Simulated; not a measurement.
**CH₁₁GeNSi₂: reading failed and doubtful runs**

Aim: try 3 inputs for CH₁₁GeNSi₂ as typed, read how each ends, and find what has to change.

Program: an electronic-structure code, Gaussian basis. Level of theory: the settings change from run to run. These are calculated values, not measurements.

### 1 The molecule

The geometry comes from an earlier relaxation with PBE0-D4 in a triple-zeta def2 set; it is a stationary point, not always the lowest conformer.

16 atoms, charge 0, spin multiplicity 1.

Atoms are counted from 1 here; the program's logs count them from 0.

Bond lengths: C1–N2 1.457 Å, C1–H6 1.095 Å, C1–H7 1.098 Å, C1–H8 1.095 Å, N2–Ge3 1.839 Å, N2–Si4 1.723 Å, Ge3–H9 1.535 Å, Ge3–H10 1.544 Å, Ge3–H11 1.540 Å, Si4–Si5 2.342 Å, Si4–H12 1.498 Å, Si4–H13 1.494 Å, Si5–H14 1.488 Å, Si5–H15 1.490 Å, Si5–H16 1.488 Å. Angles: N2–C1–H6 111.0°, N2–C1–H7 112.9°, N2–C1–H8 110.4°, H6–C1–H7 107.8°, H6–C1–H8 106.9°, H7–C1–H8 107.5°, C1–N2–Ge3 115.6°, C1–N2–Si4 117.4°, Ge3–N2–Si4 125.3°, N2–Ge3–H9 107.9°, N2–Ge3–H10 111.1°, N2–Ge3–H11 107.3°, H9–Ge3–H10 110.1°, H9–Ge3–H11 111.5°, H10–Ge3–H11 108.8°, N2–Si4–Si5 112.9°, N2–Si4–H12 112.9°, N2–Si4–H13 108.5° and more.

### 2 Input 1

Input file in.yaml:

```yaml
crystal:
  periodic: [false, false, false]
  atoms:
    - {symbol: C, position_ang: [0.504974, -0.042834, -2.254890]}
    - {symbol: N, position_ang: [0.241568, -0.225786, -0.772218]}
    - {symbol: Ge, position_ang: [1.168871, -1.451552, 0.183802]}
    - {symbol: Si, position_ang: [-0.623024, 1.088709, -0.091581]}
    - {symbol: Si, position_ang: [-1.287187, 0.604912, 2.171793]}
    - {symbol: H, position_ang: [0.613006, -1.062253, -2.648318]}
    - {symbol: H, position_ang: [1.506154, 0.467860, -2.316429]}
    - {symbol: H, position_ang: [-0.250824, 0.476836, -2.721288]}
    - {symbol: H, position_ang: [0.571863, -1.506116, 1.577907]}
    - {symbol: H, position_ang: [2.643130, -1.089478, 0.295235]}
    - {symbol: H, position_ang: [1.002108, -2.770143, -0.599385]}
    - {symbol: H, position_ang: [0.124954, 2.421706, -0.054389]}
    - {symbol: H, position_ang: [-1.948422, 1.374609, -0.880891]}
    - {symbol: H, position_ang: [-0.083787, 0.638937, 3.121068]}
    - {symbol: H, position_ang: [-2.187032, 1.708720, 2.630449]}
    - {symbol: H, position_ang: [-2.013428, -0.663241, 2.293561]}
basis:
  gaussian: {orbitals: cc-pVDZ, point_charges: [{charge: -1.00, position_ang: [5.618, 0.068, 0.490]}]}
magnetization: {spin_polarized: true, initial_magnetization: 1}
hamiltonian: {xc: {name: HF}}
output: {forces: true}
```

On the command line:

```console
dft run in.yaml --threads 4 --pin off --events-out ev --progress --plain --max-ram 11315MiB
```

The log of the run:

```text
Error: a molecule whose nuclei and cores have a total charge of 84 cannot have a net charge of 0 together with 1 unpaired electrons
```

It took 0.05 s on 4 threads of Arm Neoverse V1, shared host.

Diagnosis: The program refused the input. The number of unpaired electrons doesn't fit the electron count. Its coordinates are also moved off the relaxed structure. 

### 3 Input 2

Input file in.yaml:

```yaml
crystal:
  periodic: [false, false, false]
  atoms:
    - {symbol: C, position_ang: [0.474443, -0.183674, -2.219991]}
    - {symbol: N, position_ang: [0.189262, -0.202636, -0.769295]}
    - {symbol: Ge, position_ang: [1.208999, -1.496681, 0.195323]}
    - {symbol: Si, position_ang: [-0.697977, 0.999101, 0.039448]}
    - {symbol: Si, position_ang: [-1.247717, 0.756065, 2.094542]}
    - {symbol: H, position_ang: [0.760204, -0.954657, -2.555076]}
    - {symbol: H, position_ang: [1.576885, 0.476290, -2.397694]}
    - {symbol: H, position_ang: [-0.248919, 0.388423, -2.754689]}
    - {symbol: H, position_ang: [0.708712, -1.586052, 1.536005]}
    - {symbol: H, position_ang: [2.735403, -1.096490, 0.249320]}
    - {symbol: H, position_ang: [0.995057, -2.871863, -0.616055]}
    - {symbol: H, position_ang: [0.056650, 2.396794, -0.029830]}
    - {symbol: H, position_ang: [-2.179672, 1.216789, -0.792112]}
    - {symbol: H, position_ang: [-0.106203, 0.709166, 3.121704]}
    - {symbol: H, position_ang: [-2.188401, 1.743231, 2.461049]}
    - {symbol: H, position_ang: [-2.029736, -0.600538, 2.421873]}
basis:
  gaussian: {orbitals: cc-pVTZ-PP}
hamiltonian: {xc: {name: BLYP}, dispersion: d4}
```

Same command.

The log of the run:

```text
Functional definition: BLYP
  name "BLYP"
  cite "Becke, Phys. Rev. A 38, 3098 (1988) doi:10.1103/PhysRevA.38.3098"
  cite "Lee, Yang & Parr, Phys. Rev. B 37, 785 (1988) doi:10.1103/PhysRevB.37.785"
  parameter beta = 0.0042
  parameter a = 0.04918
  parameter b = 0.132
  parameter c = 0.2533
  parameter d = 0.349
  exchange = b88_x(beta = beta)
  correlation = lyp_c(a = a, b = b, c = c, d = d)
Error: <dir> the basis set cc-pVTZ-PP has no functions for C
```

Wall time 0.05 s (4 threads of Arm Neoverse V1, shared host).

Diagnosis: Refused before any calculation. The basis set is misnamed or doesn't suit the job. Its coordinates are also moved off the relaxed structure. To mend it, name an orbital basis set that the library holds for every element here.

### 4 Input 3

Input file in.yaml:

```yaml
crystal:
  periodic: [false, false, false]
  atoms:
    - {symbol: C, position_ang: [0.750048, 0.030152, -2.147323]}
    - {symbol: N, position_ang: [0.195474, -0.018748, -0.756275]}
    - {symbol: Ge, position_ang: [1.170914, -1.597052, 0.278115]}
    - {symbol: Si, position_ang: [-0.503179, 0.968453, -0.096699]}
    - {symbol: Si, position_ang: [-1.535670, 0.806690, 2.251029]}
    - {symbol: H, position_ang: [0.511393, -0.911362, -2.403818]}
    - {symbol: H, position_ang: [1.591053, 0.607780, -2.480310]}
    - {symbol: H, position_ang: [-0.302518, 0.477843, -2.600091]}
    - {symbol: H, position_ang: [0.471284, -1.582911, 1.521569]}
    - {symbol: H, position_ang: [2.804394, -1.408371, -0.051296]}
    - {symbol: H, position_ang: [1.019591, -2.778701, -0.586181]}
    - {symbol: H, position_ang: [0.262443, 2.339895, 0.080325]}
    - {symbol: H, position_ang: [-1.651008, 1.555306, -0.739793]}
    - {symbol: H, position_ang: [-0.089007, 0.622246, 3.454829]}
    - {symbol: H, position_ang: [-2.313030, 1.952265, 2.607570]}
    - {symbol: H, position_ang: [-1.931995, -0.652868, 2.219142]}
basis:
  gaussian: {orbitals: aug-cc-pVDZ, final_grid: {core_spheres: 5, valence_spheres: 4, degree: 11}}
hamiltonian: {xc: {name: r2SCAN}, dispersion: d3bjatm}
scf: {lower_state_search: off}
relax: {f_tol: 0.0001, max_steps: 2}
output: {forces: true}
```

Same command.

The log of the run:

```text
Functional definition: r2SCAN
  name "r2SCAN"
  cite "Furness, Kaplan, Ning, Perdew & Sun, J. Phys. Chem. Lett. 11, 8208 (2020) doi:10.1021/acs.jpclett.0c02405"
  cite "Furness, Kaplan, Ning, Perdew & Sun, J. Phys. Chem. Lett. 11, 9248 (2020) doi:10.1021/acs.jpclett.0c03077"
  parent r2scan
  parameter k0 = 0.174
  parameter k1 = 0.065
  parameter a1 = 4.9479
  exchange = r2scan_x(k0 = k0, k1 = k1, a1 = a1)
  correlation = r2scan_c
these checks for a lower state are left out or cut short: stability, starts, cluster_reference, orbital_swaps, neighbouring_geometries, increment
2289 factors; their error is unknown
mean field evaluation 1: about -74953.9101 eV, gradient 8.0e1 eV
mean field evaluation 2: about -74837.2477 eV, gradient 1.8e2 eV
mean field evaluation 4: about -74967.9444 eV, gradient 1.9e1 eV
mean field evaluation 8: about -74968.9265 eV, gradient 9.9e-1 eV
mean field evaluation 16: about -74968.8210 eV, gradient 6.7e-4 eV
mean field -74968.82098860 eV, -2755.0533556390 hartree, gradient 3.3e-6 eV, S^2 0.000000; 0 other end points of the search recorded, 0 dependent functions left out
the calculation of the forces begins
reference -74968.82104757 eV, -2755.0533578060 hartree; 42, 42 occupied and 193, 193 virtual orbitals, 2289 factors
relax step   1: F+E_penalty+E_count = -74968.95487796 eV  Δ(F+E_penalty+E_count) = +0.000e0 eV  max|allowed force component| = 1.878e1 eV/Å  Δτ_max = 0.0000 Å  (21 SCF iters, accepted)
these checks for a lower state are left out or cut short: stability, starts, cluster_reference, orbital_swaps, neighbouring_geometries, increment
2289 factors; their error is unknown
mean field evaluation 32: about -74973.9415 eV, gradient 1.2e-2 eV
mean field -74973.94150269 eV, -2755.2415310610 hartree, gradient 5.1e-6 eV, S^2 0.000000; 0 other end points of the search recorded, 0 dependent functions left out
the calculation of the forces begins
reference -74973.94156161 eV, -2755.2415332264 hartree; 42, 42 occupied and 193, 193 virtual orbitals, 2289 factors
relax step   2: F+E_penalty+E_count = -74974.06738948 eV  Δ(F+E_penalty+E_count) = -5.113e0 eV  max|allowed force component| = 8.499e0 eV/Å  Δτ_max = 0.1947 Å  (32 SCF iters, accepted)
Error: geometry relaxation did not converge after 2 steps: max|allowed force component| = 8.50e0 eV/Å (threshold 1.0e-4). Raise `relax.max_steps` over both its present limit and 2, loosen `relax.f_tol`, or start from a geometry closer to equilibrium. Where this run's directory can be resumed (`checkpoint.write`), a resume goes on for up to `relax.max_steps` more
```

Wall time 8 s (4 threads of Arm Neoverse V1, shared host).

**Diagnosis.** The run did not converge. The relaxation is allowed too few steps for its threshold. The start was also shaken off the relaxed geometry, so there is far to go. Its coordinates are also moved off the relaxed structure. To mend it, raise relax.max_steps.

### 5 Summary

```csv
input,level,ended,cause,time
1,HF/cc-pVDZ,refused,the number of unpaired electrons doesn't fit the electron count,0.05 s
2,BLYP/cc-pVTZ-PP,refused,the basis set is misnamed or doesn't suit the job,0.05 s
3,r2SCAN/aug-cc-pVDZ,not converged,the relaxation is allowed too few steps for its threshold,8 s
```

2 refused, 1 not converged. A refusal costs next to no computing time.
